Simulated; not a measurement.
# Al3Ni2: element swaps in one structure, part 2 of 2

The structure type of Al3Ni2 is kept and its elements are changed: Ni → Pd. Wanted are volume, gap and formation energy of each.

DFT r2SCAN, scalar-relativistic, plane waves, PAW. Earlier steps stand in the parts before.

### Step 5. The relaxation (Al3Pd2)

Input file input.yaml:

```yaml
crystal:
  lattice:
    - [4.2347885706, 0.0, 0.0]
    - [-2.1173942853, 3.6674344818, 0.0]
    - [0.0, 0.0, 5.1203072885]
  atoms:
    - { symbol: Al, position: [0.0, 0.0, 0.0] }
    - { symbol: Al, position: [0.3333333333, 0.6666666667, 0.6468081596] }
    - { symbol: Al, position: [0.6666666667, 0.3333333333, 0.3531918404] }
    - { symbol: Pd, position: [0.3333333333, 0.6666666667, 0.157270761] }
    - { symbol: Pd, position: [0.6666666667, 0.3333333333, 0.842729239] }
basis:
  ecutwfc: 500
kpoints:
  mp_grid: { grid: [12, 12, 8] }
hamiltonian:
  xc: r2scan
scf:
  occupations: { method: gaussian, width: 0.1 }
output:
  forces: true
  stress: true
  eigenvalues: true
relax:
  adjacent_minimum: "off"
  f_tol: 0.01
  max_steps: 60
  cell: { stress_tol: 0.1 }
```

Launch:

```bash
> dft run input.yaml --threads 1 --pin off --max-ram 2560MiB --backend cpu --events-out ev --progress --plain --runs-dir out
```

The log of the run (excerpt; [...] marks lines left out):

```text
Warning: RAYON_NUM_THREADS=1 ignored (pool sized by the plan → 1); use --threads N
[...]
Pseudopotentials: kind: paw
Pseudopotential: Al, paw, valence charge 3, recommended cutoff 500 eV (meta_gga), Al.paw
Pseudopotential: Pd, paw, valence charge 18, recommended cutoff 500 eV (meta_gga), Pd.paw
Functional definition: r2SCAN
[...]
Crystal: 5 atoms, lattice volume = 79.523 Å³
Basis set: ecut = 500 eV, 2017 PW (Γ), exchange–correlation on 128×128×160 points (64 copies of the dense FFT grid, shifted against one another)
Bands: 28, of which v1, the nominal top of the filled ones, is band 23 counted from 1 (22 counted from 0)
Symmetry: 12 space group operations
Space group: P-3m1 (ITA 164), of the structure as read, at distance tolerance 4.3e-5 Å
k-points: 131 of 1152
[...]
  P = ⅓ Tr σ = -0.0128 GPa (-0.128 kbar)
--- Band table (eV; the first three rows and the last of 131) ---
[... band rows left out ...]
[...]
--- Relaxed structure (3 steps of the walk, 3 accepted, 1 SCFs on fresh bases) ---
  F+E_penalty+E_count = -15596.76313161 eV   max|allowed force component| = 1.972e-3 eV/Å   (the final SCF, on the basis selected at the relaxed cell)
  cell:  # Å, volume = 79.4843 Å³
    - [4.2184165194484375, -6.069116708716485e-33, 1.860346406311469e-18]
    - [-2.1092082597242188, 3.65325586958628, -9.301732031557331e-19]
    - [2.249355571018751e-18, -1.5287925044496648e-33, 5.157648845731647]
  atoms:
    - { symbol: Al, position: [-4.0172917471060366e-35, 4.955725894717974e-50, -1.693964227374522e-20] }
    - { symbol: Al, position: [0.33333333333333337, 0.6666666666666667, 0.6458784986642698] }
    - { symbol: Al, position: [0.6666666666666667, 0.33333333333333337, 0.3541215013357304] }
    - { symbol: Pd, position: [0.33333333333333337, 0.6666666666666667, 0.15692688952746858] }
    - { symbol: Pd, position: [0.6666666666666667, 0.33333333333333337, 0.8430731104725315] }
```

Wall time 4.4 min (1 thread of Intel Xeon at 2.50GHz (Skylake/Cascade Lake), shared host); peak memory 0.75 GiB.

The steps of the relaxation:

| step | energy from step 1 (eV/cell) | largest force component (eV/Å) | pressure (GPa) | volume (Å³) |
| --- | --- | --- | --- | --- |
| 1 | 0.0000 | 0.0598 | 0.02 | 79.52 |
| 2 | -0.0046 | 0.0296 | 0.06 | 79.45 |
| 3 | -0.0048 | 0.0020 | -0.01 | 79.48 |
| 4 | -0.0048 | 0.0020 | -0.01 | 79.48 |

Step 1 is the start. Step 4 repeats the geometry before it on a plane-wave basis chosen anew for that cell, so its energy need not be comparable with the rows above.

|  | before | after | change |
| --- | --- | --- | --- |
| a (Å) | 4.235 | 4.218 | -0.4 % |
| b (Å) | 4.235 | 4.218 | -0.4 % |
| c (Å) | 5.120 | 5.158 | +0.7 % |
| volume (Å³/atom) | 15.90 | 15.90 | 0.0 % |
| shortest distance (Å) | 2.507 | 2.522 | +0.6 % |
| space group (0.01 Å) | P-3m1 | P-3m1 | same |

The run keeps the 12 symmetry operations of the start, so it could not have lowered the symmetry.

### Step 6. The crystals compared

```csv
swap,formula,volume (Å³/atom),a (Å),b (Å),c (Å),gap (eV),space group,ΔH_f (eV/atom)
none,Al3Ni2,13.52,4.007,4.007,4.862,metal,P-3m1 (164),-0.641
Ni → Pd,Al3Pd2,15.90,4.218,4.218,5.158,metal,P-3m1 (164),-0.805
```

Lengths are those of the computed cell. ΔH_f is taken against the elements in their standard states, computed with the same functional; temperature and zero-point motion are left out.

### Step 7. Summary of results

The summary covers parts 1 to 2.

| quantity | value |
| --- | --- |
| Ni → Pd (Al3Pd2) | 15.90 Å³/atom, gap none (metal), ΔH_f -0.80 eV/atom |

What this shows: Ni → Pd changes the volume per atom by +17.6 %. Both are metals at this level. Al3Pd2 has the lowest formation energy in this structure (-0.80 eV/atom). A negative value alone does not show stability: other structures and competing compounds were not computed. The final runs have no spin polarisation, so no magnetic state was tried and one may lie lower.
